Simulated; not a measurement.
# GaLiH₂ (quintet): one geometry, many settings

Aim: run GaLiH₂ (quintet) at one geometry under a spread of methods and options, and see what each costs and gives.

The runs use an electronic-structure code, Gaussian basis; the settings change from run to run.

39 further runs of the same task are left out: 15 for a known fault of the program, 8 that didn't finish, 16 set aside as unsound or not needed. Runs told in other sessions of the task aren't counted.

## 1. The system

The geometry is a PBE0/def2-TZVP stationary point (not a proven minimum) of the parent state, kept for this charge and spin. No spin-orbit coupling is included. The filled d shell of Ga may be among the frozen orbitals whatever the setting's name suggests.

4 atoms, charge 0, spin multiplicity 5.

Atoms are counted from 1 here; the program's logs count them from 0.

Bond lengths: Ga1–Li2 2.341 Å, Ga1–H3 1.647 Å, Ga1–H4 1.647 Å, Li2–H3 1.857 Å, Li2–H4 1.857 Å. Angles: Li2–Ga1–H3 52.0°, Li2–Ga1–H4 52.0°, H3–Ga1–H4 101.2°, Ga1–Li2–H3 44.4°, Ga1–Li2–H4 44.4°, H3–Li2–H4 86.5°, Ga1–H3–Li2 83.6°, Ga1–H4–Li2 83.6°.

## 2. NEVPT4(SD)(6,5)/6-31G

in.yaml

```yaml
crystal:
  periodic: [false, false, false]
  atoms:
    - {symbol: Ga, position_ang: [-0.000932, 0.000000, 0.232544]}
    - {symbol: Li, position_ang: [-0.057897, -0.000001, -2.107496]}
    - {symbol: H, position_ang: [0.231589, -1.272323, -0.786532]}
    - {symbol: H, position_ang: [0.231589, 1.272322, -0.786533]}
basis:
  gaussian: {orbitals: 6-31G}
magnetization: {spin_polarized: false, initial_magnetization: 4}
correlation: {method: fic_nevpt4_sd, electrons: outside_noble_gas, active_space: {window: {electrons: 6, orbitals: 5}}}
scf: {lower_state_search: off}
```

Run with:

```bash
$ dft run in.yaml --threads 1 --pin off --events-out ev --progress --plain --max-ram 2393MiB
```

Standard output:

```text
Functional definition: HF
  name "HF"
  cite "Fock, Z. Phys. 61, 126 (1930) doi:10.1007/BF01340294"
  parent pbe
  exchange = exact_x
  correlation = 0
these checks for a lower state are left out or cut short: stability, starts, cluster_reference, orbital_swaps, neighbouring_geometries, increment
440 factors; integrals over basis functions are off by at most 5.0e-4 eV
mean field evaluation 1: about -52551.0063 eV, gradient 9.9e0 eV
mean field evaluation 2: about -52551.1269 eV, gradient 9.8e0 eV
mean field evaluation 4: about -52552.2485 eV, gradient 1.5e0 eV
mean field evaluation 8: about -52552.2792 eV, gradient 1.1e-1 eV
mean field evaluation 16: about -52552.2799 eV, gradient 2.6e-3 eV
mean field evaluation 32: about -52552.2932 eV, gradient 8.9e-6 eV
mean field -52552.29315710 eV, -1931.2611522998 hartree, gradient 5.9e-6 eV, S^2 6.000000; 0 other end points of the search recorded, 0 dependent functions left out
reference -52552.29315710 eV, -1931.2611522998 hartree; 20, 16 occupied and 22, 26 virtual orbitals, 440 factors
state -52552.29315710 eV, -1931.2611522998 hartree
state -52552.29315710 eV, -1931.2611522998 hartree; corrected -52553.63881353 eV, -1931.3106042613 hartree
Total energy: -52553.63881353 eV, -1931.3106042613 hartree
Checks for a lower state left out: stability, starts, cluster_reference, orbital_swaps, neighbouring_geometries, increment
```

It took 0.72 s on 1 thread of AMD EPYC 9B14, shared host.

From the report: 5 determinants; active occupations 2.00, 1.00, 1.00, 1.00, 1.00.

## 3. CASSCF(4,8)/6-31G

in.yaml, as its differences from that of step 2:

```diff
@@ -10,3 +10,2 @@
 magnetization: {spin_polarized: false, initial_magnetization: 4}
-correlation: {method: fic_nevpt4_sd, electrons: outside_noble_gas, active_space: {window: {electrons: 6, orbitals: 5}}}
-scf: {lower_state_search: off}
+correlation: {active_space: {window: {electrons: 4, orbitals: 8}, states: [{multiplicity: 5, weights: [1, 0.5]}], root: 1}}
```

Same command.

Standard output:

```text
Functional definition: HF
  name "HF"
  cite "Fock, Z. Phys. 61, 126 (1930) doi:10.1007/BF01340294"
  parent pbe
  exchange = exact_x
  correlation = 0
746 factors; integrals over basis functions are off by at most 1.6e-7 eV
mean field evaluation 1: about -52551.0226 eV, gradient 9.9e0 eV
mean field evaluation 2: about -52551.1294 eV, gradient 9.8e0 eV
mean field evaluation 4: about -52552.2479 eV, gradient 1.5e0 eV
mean field evaluation 8: about -52552.2795 eV, gradient 1.1e-1 eV
mean field evaluation 16: about -52552.2865 eV, gradient 6.1e-1 eV
mean field evaluation 32: about -52552.2798 eV, gradient 5.1e-2 eV
mean field evaluation 64: about -52552.2903 eV, gradient 2.7e-1 eV
mean field -52552.29345034 eV, -1931.2611630760 hartree, gradient 8.1e-6 eV, S^2 6.000000; 6 other end points of the search recorded, 0 dependent functions left out
reference -52552.29345034 eV, -1931.2611630760 hartree; 20, 16 occupied and 22, 26 virtual orbitals, 746 factors
state -52552.34032163 eV, -1931.2628855643 hartree
state -52550.98835454 eV, -1931.2132016903 hartree
Total energy: -52550.98835454 eV, -1931.2132016903 hartree
```

It took 3.6 s on 1 thread of AMD EPYC 9B14, shared host.

From the report: 70 determinants; active occupations (of the averaged states) 1.00, 1.00, 0.99, 0.67, 0.33, 0.01, 0.00, 0.00.

## 4. CCSD/6-31G

in.yaml, as its differences from that of step 3:

```diff
@@ -9,3 +9,6 @@
   gaussian: {orbitals: 6-31G}
-magnetization: {spin_polarized: false, initial_magnetization: 4}
-correlation: {active_space: {window: {electrons: 4, orbitals: 8}, states: [{multiplicity: 5, weights: [1, 0.5]}], root: 1}}
+magnetization: {spin_polarized: true, initial_magnetization: 4}
+hamiltonian: {xc: {name: B3LYP}}
+correlation: {method: ccsd, electrons: valence}
+scf: {lower_state_search: light}
+output: {forces: true}
```

The command is unchanged.

Standard output (excerpt; [...] marks lines left out):

```text
Functional definition: B3LYP
  name "B3LYP"
  cite "Stephens, Devlin, Chabalowski & Frisch, J. Phys. Chem. 98, 11623 (1994) doi:10.1021/j100096a001"
  cite "Becke, Phys. Rev. A 38, 3098 (1988) doi:10.1103/PhysRevA.38.3098"
  cite "Lee, Yang & Parr, Phys. Rev. B 37, 785 (1988) doi:10.1103/PhysRevB.37.785"
  cite "Vosko, Wilk & Nusair, Can. J. Phys. 58, 1200 (1980) doi:10.1139/p80-159"
[...]
440 factors; integrals over basis functions are off by at most 5.0e-4 eV
[...]
mean field -52599.29033026 eV, -1932.9882665574 hartree, gradient 9.2e-7 eV, S^2 6.007346; 6 other end points of the search recorded, 0 dependent functions left out
9 core orbitals not correlated: weight in the atoms' cores, before any rotation towards them, 1.000 or more for the frozen orbitals, at most 0.000 for the correlated occupied ones
reference -52552.14434498 eV, -1931.2556835552 hartree; 11, 7 occupied and 22, 26 virtual orbitals, 440 factors
second order -5.73567647 eV of doubles, -0.25716698 eV of singles
cycle   1  -5.50760831 eV  change    4.8e-1 eV  update   7.3e-2
[...]
cycle  15  -5.82564677 eV  change    9.1e-7 eV  update   3.1e-7
[...]
Total energy: -52557.96999175 eV, -1931.4697721252 hartree
Atom 0 at    -0.000932     0.000000     0.232544 Å, force    -0.533180     0.000002     3.706333 eV/Å
Atom 1 at    -0.057897    -0.000001    -2.107496 Å, force    -0.298774    -0.000001    -2.463393 eV/Å
Atom 2 at     0.231589    -1.272323    -0.786532 Å, force     0.415977    -0.414371    -0.621470 eV/Å
Atom 3 at     0.231589     1.272322    -0.786533 Å, force     0.415977     0.414371    -0.621470 eV/Å
Dipole moment:     0.007139     0.000000     0.967510 e Å
```

Run time: 7 s. Hardware: 1 thread of AMD EPYC 9B14, shared host.

From the report: ⟨S²⟩ of the determinant 6.007 (pure quintet: 6.00); correlation -5.8256 eV; T1 0.024; largest double amplitude 0.07. The orbitals are Kohn-Sham ones, so correlation energy and T1 don't compare with those on Hartree-Fock orbitals.

## 5. BCCD(T) on UHF/6-31G

in.yaml, as its differences from that of step 4:

```diff
@@ -10,5 +10,3 @@
 magnetization: {spin_polarized: true, initial_magnetization: 4}
-hamiltonian: {xc: {name: B3LYP}}
-correlation: {method: ccsd, electrons: valence}
-scf: {lower_state_search: light}
+correlation: {method: bccd_t, electrons: all}
 output: {forces: true}
```

Same command.

Standard output (excerpt; [...] marks lines left out):

```text
Functional definition: HF
  name "HF"
  cite "Fock, Z. Phys. 61, 126 (1930) doi:10.1007/BF01340294"
  parent pbe
[...]
440 factors; integrals over basis functions are off by at most 5.0e-4 eV
[...]
mean field -52552.55577051 eV, -1931.2708031644 hartree, gradient 3.7e-6 eV, S^2 6.038050; 8 other end points of the search recorded, 0 dependent functions left out
determinant -52552.55577051 eV, -1931.2708031644 hartree, with singles and doubles -52559.12786811 eV, -1931.5123232965 hartree
determinant -52551.12945655 eV, -1931.2183870934 hartree, with singles and doubles -52557.76854015 eV, -1931.4623689156 hartree
determinant -52550.96068998 eV, -1931.2121850364 hartree, with singles and doubles -52557.44291008 eV, -1931.4504022311 hartree
determinant -52550.17078064 eV, -1931.1831564035 hartree, with singles and doubles -52556.83587491 eV, -1931.4280941001 hartree
determinant -52549.88398608 eV, -1931.1726168977 hartree, with singles and doubles -52556.48483164 eV, -1931.4151934979 hartree
reference -52552.55577051 eV, -1931.2708031644 hartree; 20, 16 occupied and 22, 26 virtual orbitals, 440 factors
second order -6.78083700 eV of doubles, -0.00000000 eV of singles
cycle   1  -6.55774637 eV  change    1.4e-2 eV  update   6.3e-3
[...]
cycle  13  -6.55066359 eV  change    2.5e-8 eV  update   2.5e-7
perturbative correction -0.14206452 eV, -0.0052207749 hartree
[...]
Total energy: -52559.24849862 eV, -1931.5167563861 hartree
Atom 0 at    -0.000932     0.000000     0.232544 Å, force    -0.532955     0.000002     3.667609 eV/Å
Atom 1 at    -0.057897    -0.000001    -2.107496 Å, force    -0.297139    -0.000001    -2.425622 eV/Å
Atom 2 at     0.231589    -1.272323    -0.786532 Å, force     0.415047    -0.429679    -0.620993 eV/Å
Atom 3 at     0.231589     1.272322    -0.786533 Å, force     0.415047     0.429679    -0.620994 eV/Å
Dipole moment:     0.006143     0.000000     0.962522 e Å
```

Wall time 22 s (1 thread of AMD EPYC 9B14, shared host); peak memory 0.33 GiB.

From the report: ⟨S²⟩ of the determinant 6.038 (pure quintet: 6.00); correlation -6.6927 eV; largest double amplitude 0.08.

## 6. All runs side by side

Where basis and cores are those of an earlier FCI/6-31G run (-52553.8229 eV), and the records show the same count of frozen orbitals and kind of state, the miss against it is given; a blank cell means that this couldn't be shown.

```
                                           level         correlated  functions  energy (eV)  from FCI (meV)    time
                           NEVPT4(SD)(6,5)/6-31G  outside noble gas         42  -52553.6388           184.1  0.72 s
CASSCF(4,8)/6-31G (excited root 1 of an average)                            42  -52550.9884                   3.6 s
                  CCSD/6-31G (on B3LYP orbitals)            valence         42  -52557.9700                     7 s
                            BCCD(T) on UHF/6-31G                all         42  -52559.2485                    22 s
```

## 7. Results

| quantity | value |
| --- | --- |
| runs | 4 |
| quickest | NEVPT4(SD)(6,5)/6-31G, 0.72 s |
| slowest | BCCD(T) on UHF/6-31G, 22 s |

In words: Total energies in different bases, with other cores or another treatment of relativity can't be set against each other. «valence» and «outside noble gas» are the program's key words; the logs give how many orbitals each freezes, and for Ga to Kr the 3d shell needn't follow the word's plain sense. BCCD(T) on UHF/6-31G took 30 times as long as NEVPT4(SD)(6,5)/6-31G; the jobs differ in more than the method.
